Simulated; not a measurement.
# GeP2H (quartet): correlated methods under varied settings at a displaced geometry (v1), part 2 of 2

Gaussian basis; the settings change from run to run. Earlier steps stand in the parts before.

## 8. MRCISD+Q(9,8)/STO-3G

The input, in.yaml:

```yaml
crystal:
  periodic: [false, false, false]
  atoms:
    - {symbol: Ge, position_ang: [-0.010162, -0.159243, 1.338326]}
    - {symbol: P, position_ang: [-0.010995, 0.833515, -0.727828]}
    - {symbol: P, position_ang: [0.036969, -0.474872, -2.303471]}
    - {symbol: H, position_ang: [-0.065808, 0.455304, -3.299051]}
basis:
  gaussian: {orbitals: STO-3G, point_charges: [{charge: -0.50, position_ang: [4.622, -0.107, -0.944]}]}
magnetization: {spin_polarized: false, initial_magnetization: 3}
hamiltonian: {pseudopotentials: {relativity: scalar}}
correlation: {method: fic_mrcisd_q, electrons: outside_noble_gas, active_space: {window: {electrons: 9, orbitals: 8}, states: [{multiplicity: 4, weights: [1, 0.5]}, {multiplicity: 6, weights: [1]}]}}
scf: {lower_state_search: full}
```

Started as:

```sh
> dft run in.yaml --threads 1 --pin off --events-out ev --progress --plain --max-ram 2393MiB
```

Log:

```text
Functional definition: HF
  name "HF"
  cite "Fock, Z. Phys. 61, 126 (1930) doi:10.1007/BF01340294"
  parent pbe
  exchange = exact_x
  correlation = 0
556 factors; integrals over basis functions are off by at most 5.3e-8 eV
mean field evaluation 1: about -74669.2591 eV, gradient 7.9e0 eV
mean field evaluation 2: about -74669.2843 eV, gradient 7.9e0 eV
mean field evaluation 4: about -74669.9185 eV, gradient 1.5e0 eV
mean field evaluation 8: about -74670.2605 eV, gradient 3.9e-1 eV
mean field evaluation 16: about -74670.2640 eV, gradient 7.7e-3 eV
mean field evaluation 32: about -74670.4277 eV, gradient 2.1e-6 eV
mean field evaluation 64: about -74670.4249 eV, gradient 1.9e-1 eV
mean field evaluation 96: about -74670.4277 eV, gradient 1.2e-2 eV
mean field evaluation 128: about -74670.4217 eV, gradient 3.0e-1 eV
mean field evaluation 160: about -74606.3455 eV, gradient 7.4e1 eV
mean field evaluation 192: about -74603.1131 eV, gradient 8.4e1 eV
mean field evaluation 224: about -74670.4234 eV, gradient 5.7e-2 eV
mean field evaluation 256: about -74670.4185 eV, gradient 5.8e-2 eV
mean field evaluation 288: about -74670.4278 eV, gradient 3.4e-2 eV
mean field evaluation 320: about -74670.3325 eV, gradient 5.5e-1 eV
mean field evaluation 352: about -74670.3848 eV, gradient 2.0e-1 eV
mean field -74670.42767757 eV, -2744.0876037169 hartree, gradient 2.8e-6 eV, S^2 3.750000; 18 other end points of the search recorded, 0 dependent functions left out
reference -74670.42767757 eV, -2744.0876037169 hartree; 33, 30 occupied and 4, 7 virtual orbitals, 556 factors
state -74672.30974605 eV, -2744.1567684579 hartree
state -74671.44715604 eV, -2744.1250688596 hartree
contracted CI cycle   1: correlation 0.00000000 eV, 0.0000000000 hartree, residual 7.19e0 eV
contracted CI cycle   2: correlation -1.41793013 eV, -0.0521079711 hartree, residual 1.40e0 eV
contracted CI cycle   3: correlation -1.48376541 eV, -0.0545273731 hartree, residual 4.18e-1 eV
contracted CI cycle   4: correlation -1.49000027 eV, -0.0547565000 hartree, residual 1.30e-1 eV
contracted CI cycle   5: correlation -1.49064522 eV, -0.0547802015 hartree, residual 3.90e-2 eV
contracted CI cycle   6: correlation -1.49071145 eV, -0.0547826353 hartree, residual 1.51e-2 eV
contracted CI cycle   7: correlation -1.49072132 eV, -0.0547829980 hartree, residual 5.79e-3 eV
contracted CI cycle   8: correlation -1.49072251 eV, -0.0547830417 hartree, residual 1.81e-3 eV
contracted CI cycle   9: correlation -1.49072261 eV, -0.0547830453 hartree, residual 5.70e-4 eV
state -74672.30974605 eV, -2744.1567684579 hartree; corrected -74673.87513942 eV, -2744.2142956032 hartree
contracted CI cycle   1: correlation 0.00000000 eV, 0.0000000000 hartree, residual 6.59e0 eV
contracted CI cycle   2: correlation -1.20569993 eV, -0.0443086552 hartree, residual 1.32e0 eV
contracted CI cycle   3: correlation -1.26441952 eV, -0.0464665604 hartree, residual 3.88e-1 eV
contracted CI cycle   4: correlation -1.26963352 eV, -0.0466581713 hartree, residual 1.09e-1 eV
contracted CI cycle   5: correlation -1.27003413 eV, -0.0466728934 hartree, residual 3.15e-2 eV
contracted CI cycle   6: correlation -1.27006785 eV, -0.0466741324 hartree, residual 9.86e-3 eV
contracted CI cycle   7: correlation -1.27007105 eV, -0.0466742502 hartree, residual 3.08e-3 eV
contracted CI cycle   8: correlation -1.27007135 eV, -0.0466742613 hartree, residual 9.87e-4 eV
state -74671.44715604 eV, -2744.1250688596 hartree; corrected -74672.77172681 eV, -2744.1737459378 hartree
state -74669.94914239 eV, -2744.0700178733 hartree
contracted CI cycle   1: correlation 0.00000000 eV, 0.0000000000 hartree, residual 6.53e0 eV
contracted CI cycle   2: correlation -1.19459349 eV, -0.0439005009 hartree, residual 1.30e0 eV
contracted CI cycle   3: correlation -1.25482191 eV, -0.0461138548 hartree, residual 3.87e-1 eV
contracted CI cycle   4: correlation -1.26040333 eV, -0.0463189679 hartree, residual 1.14e-1 eV
contracted CI cycle   5: correlation -1.26089319 eV, -0.0463369701 hartree, residual 3.58e-2 eV
contracted CI cycle   6: correlation -1.26094145 eV, -0.0463387435 hartree, residual 1.25e-2 eV
contracted CI cycle   7: correlation -1.26094717 eV, -0.0463389539 hartree, residual 3.81e-3 eV
contracted CI cycle   8: correlation -1.26094766 eV, -0.0463389718 hartree, residual 1.06e-3 eV
state -74669.94914239 eV, -2744.0700178733 hartree; corrected -74671.26504366 eV, -2744.1183763533 hartree
state -74672.37187390 eV, -2744.1590516142 hartree
state -74671.13743816 eV, -2744.1136869377 hartree
contracted CI cycle   1: correlation 0.00000000 eV, 0.0000000000 hartree, residual 6.79e0 eV
contracted CI cycle   2: correlation -1.39293906 eV, -0.0511895664 hartree, residual 1.41e0 eV
contracted CI cycle   3: correlation -1.45578807 eV, -0.0534992247 hartree, residual 3.61e-1 eV
contracted CI cycle   4: correlation -1.46006108 eV, -0.0536562550 hartree, residual 1.14e-1 eV
contracted CI cycle   5: correlation -1.46050610 eV, -0.0536726093 hartree, residual 3.49e-2 eV
contracted CI cycle   6: correlation -1.46054759 eV, -0.0536741338 hartree, residual 1.14e-2 eV
contracted CI cycle   7: correlation -1.46055234 eV, -0.0536743084 hartree, residual 4.02e-3 eV
contracted CI cycle   8: correlation -1.46055291 eV, -0.0536743296 hartree, residual 1.26e-3 eV
state -74672.37187390 eV, -2744.1590516142 hartree; corrected -74673.91266910 eV, -2744.2156747936 hartree
contracted CI cycle   1: correlation 0.00000000 eV, 0.0000000000 hartree, residual 6.95e0 eV
contracted CI cycle   2: correlation -1.44605199 eV, -0.0531414306 hartree, residual 1.42e0 eV
contracted CI cycle   3: correlation -1.51370828 eV, -0.0556277533 hartree, residual 3.71e-1 eV
contracted CI cycle   4: correlation -1.51824904 eV, -0.0557946231 hartree, residual 1.17e-1 eV
contracted CI cycle   5: correlation -1.51867076 eV, -0.0558101209 hartree, residual 3.22e-2 eV
contracted CI cycle   6: correlation -1.51870274 eV, -0.0558112965 hartree, residual 8.60e-3 eV
contracted CI cycle   7: correlation -1.51870556 eV, -0.0558113999 hartree, residual 2.82e-3 eV
contracted CI cycle   8: correlation -1.51870587 eV, -0.0558114112 hartree, residual 9.68e-4 eV
state -74671.13743816 eV, -2744.1136869377 hartree; corrected -74672.73908445 eV, -2744.1725463533 hartree
state -74669.80953761 eV, -2744.0648874925 hartree
contracted CI cycle   1: correlation 0.00000000 eV, 0.0000000000 hartree, residual 6.50e0 eV
contracted CI cycle   2: correlation -1.31048826 eV, -0.0481595555 hartree, residual 1.33e0 eV
contracted CI cycle   3: correlation -1.36793796 eV, -0.0502707929 hartree, residual 3.32e-1 eV
contracted CI cycle   4: correlation -1.37155876 eV, -0.0504038548 hartree, residual 1.02e-1 eV
contracted CI cycle   5: correlation -1.37188611 eV, -0.0504158845 hartree, residual 2.96e-2 eV
contracted CI cycle   6: correlation -1.37191427 eV, -0.0504169197 hartree, residual 9.02e-3 eV
contracted CI cycle   7: correlation -1.37191705 eV, -0.0504170217 hartree, residual 2.83e-3 eV
contracted CI cycle   8: correlation -1.37191733 eV, -0.0504170319 hartree, residual 8.98e-4 eV
state -74669.80953761 eV, -2744.0648874925 hartree; corrected -74671.25383404 eV, -2744.1179644073 hartree
state -74672.37187390 eV, -2744.1590516142 hartree; corrected -74673.91266910 eV, -2744.2156747936 hartree
state -74671.13743816 eV, -2744.1136869377 hartree; corrected -74672.73908445 eV, -2744.1725463533 hartree
state -74669.80953761 eV, -2744.0648874925 hartree; corrected -74671.25383404 eV, -2744.1179644073 hartree
WARN: the results are in doubt because another end's mean lies 0.093 eV lower, and its corrected mean 0.004 eV higher
Total energy: -74672.61441815 eV, -2744.1679649510 hartree
Relativity: scalar
In doubt: another end's mean lies 0.093 eV lower, and its corrected mean 0.004 eV higher
```

It took 35 s on 1 thread of Arm Neoverse V1, shared host; peak memory 0.26 GiB.

From the report: 1,568 determinants; active occupations (of the averaged states) 1.98, 1.96, 1.33, 1.21, 1.00, 0.94, 0.55, 0.03. Mind the lines of doubt at the end of the log.

## 9. CCSD(T)/def2-SVP

The input, in.yaml:

```yaml
crystal:
  periodic: [false, false, false]
  atoms:
    - {symbol: Ge, position_ang: [-0.010162, -0.159243, 1.338326]}
    - {symbol: P, position_ang: [-0.010995, 0.833515, -0.727828]}
    - {symbol: P, position_ang: [0.036969, -0.474872, -2.303471]}
    - {symbol: H, position_ang: [-0.065808, 0.455304, -3.299051]}
basis:
  gaussian: {orbitals: def2-SVP}
magnetization: {spin_polarized: false, initial_magnetization: 3}
hamiltonian: {xc: {name: PBE}}
correlation: {method: ccsd_t, electrons: outside_noble_gas, diis_vectors: 2}
```

Same command.

Log (excerpt; [...] marks lines left out):

```text
Functional definition: PBE
  name "PBE"
  cite "Perdew, Burke & Ernzerhof, Phys. Rev. Lett. 77, 3865 (1996) doi:10.1103/PhysRevLett.77.3865"
  parent pbe
[...]
687 factors; integrals over basis functions are off by at most 9.9e-4 eV
[...]
mean field -75079.48881637 eV, -2759.1203232964 hartree, gradient 9.4e-6 eV, S^2 3.750000; 6 other end points of the search recorded, 0 dependent functions left out
[...]
24 core orbitals not correlated: weight in the atoms' cores, before any rotation towards them, 0.999 or more for the frozen orbitals, at most 0.000 for the correlated occupied ones
reference -75016.83315039 eV, -2756.8177700410 hartree; 9, 6 occupied and 40, 43 virtual orbitals, 687 factors
second order -8.37680859 eV of doubles, -0.53889888 eV of singles
cycle   1  -8.87488412 eV  change    3.8e-2 eV  update   1.2e-1
[...]
cycle  22  -9.35630233 eV  change    4.8e-6 eV  update   1.4e-5
perturbative correction -0.53109360 eV, -0.0195173299 hartree
Total energy: -75026.72054632 eV, -2757.1811251395 hartree
```

Run time: 22 s. Hardware: 1 thread of Arm Neoverse V1, shared host.

From the report: correlation -9.8874 eV; T1 0.033; largest double amplitude 0.09. The orbitals are Kohn-Sham ones, so correlation energy and T1 don't compare with those on Hartree-Fock orbitals.

## 10. BCCD on ROHF/cc-pVDZ

in.yaml: that of step 9 with these lines changed.

```diff
@@ -8,5 +8,5 @@
 basis:
-  gaussian: {orbitals: def2-SVP}
+  gaussian: {orbitals: cc-pVDZ}
 magnetization: {spin_polarized: false, initial_magnetization: 3}
-hamiltonian: {xc: {name: PBE}}
-correlation: {method: ccsd_t, electrons: outside_noble_gas, diis_vectors: 2}
+correlation: {method: bccd, electrons: outside_noble_gas}
+scf: {lower_state_search: off}
```

Launched as before.

Log (excerpt; [...] marks lines left out):

```text
Functional definition: HF
  name "HF"
  cite "Fock, Z. Phys. 61, 126 (1930) doi:10.1007/BF01340294"
  parent pbe
[...]
758 factors; integrals over basis functions are off by at most 1.1e-3 eV
[...]
mean field -75030.27272364 eV, -2757.3116652482 hartree, gradient 4.6e-6 eV, S^2 3.750000; 0 other end points of the search recorded, 0 dependent functions left out
24 core orbitals not correlated: weight in the atoms' cores, before any rotation towards them, 1.000 or more for the frozen orbitals, at most 0.000 for the correlated occupied ones
reference -75030.27272364 eV, -2757.3116652482 hartree; 9, 6 occupied and 35, 38 virtual orbitals, 758 factors
second order -7.40470579 eV of doubles, -0.16925349 eV of singles
cycle   1  -8.29659820 eV  change   -7.2e-1 eV  update   1.2e-1
[...]
cycle  20  -8.76955275 eV  change    5.5e-6 eV  update   1.5e-5
Total energy: -75039.04227638 eV, -2757.6339403674 hartree
Checks for a lower state left out: stability, starts, cluster_reference, orbital_swaps, neighbouring_geometries, increment
```

Run time: 6 s. Hardware: 1 thread of Arm Neoverse V1, shared host.

From the report: correlation -8.7696 eV; largest double amplitude 0.08.

## 11. All runs side by side

 † marks a result that the program doubts.

```
                                                                                 level         correlated  functions  energy (eV)    time
                                                 CCSDT(Q)/STO-3G (on B3LYP orbitals) †  outside noble gas         37  -74181.0556    11 s
                                                                      HF (ROHF)/STO-3G                            37  -74178.7053   2.6 s
                                                                     CASCI(7,6)/STO-3G                            37  -74179.4416  0.48 s
                                                                     CASCI(5,6)/STO-3G                            37  -74179.2683   3.3 s
               NEVPT2(3,6)/6-31G (excited root 1 of an average, beside a point charge)            valence         57  -75025.8342    14 s
                                                                   CCSD on UHF/cc-pVDZ  outside noble gas         68  -75039.0816    41 s
MRCISD+Q(9,8)/STO-3G (mean of several states, beside a point charge, relativity set) †  outside noble gas         37  -74672.6144    35 s
                                                    CCSD(T)/def2-SVP (on PBE orbitals)  outside noble gas         73  -75026.7205    22 s
                                                                  BCCD on ROHF/cc-pVDZ  outside noble gas         68  -75039.0423     6 s
```

## 12. Results

This closing draws on all 2 parts.

| quantity | value |
| --- | --- |
| runs | 9 |
| quickest | CASCI(7,6)/STO-3G, 0.48 s |
| slowest | CCSD on UHF/cc-pVDZ, 41 s |

What this shows: CCSD on UHF/cc-pVDZ took 86 times as long as CASCI(7,6)/STO-3G; the jobs differ in more than the method.
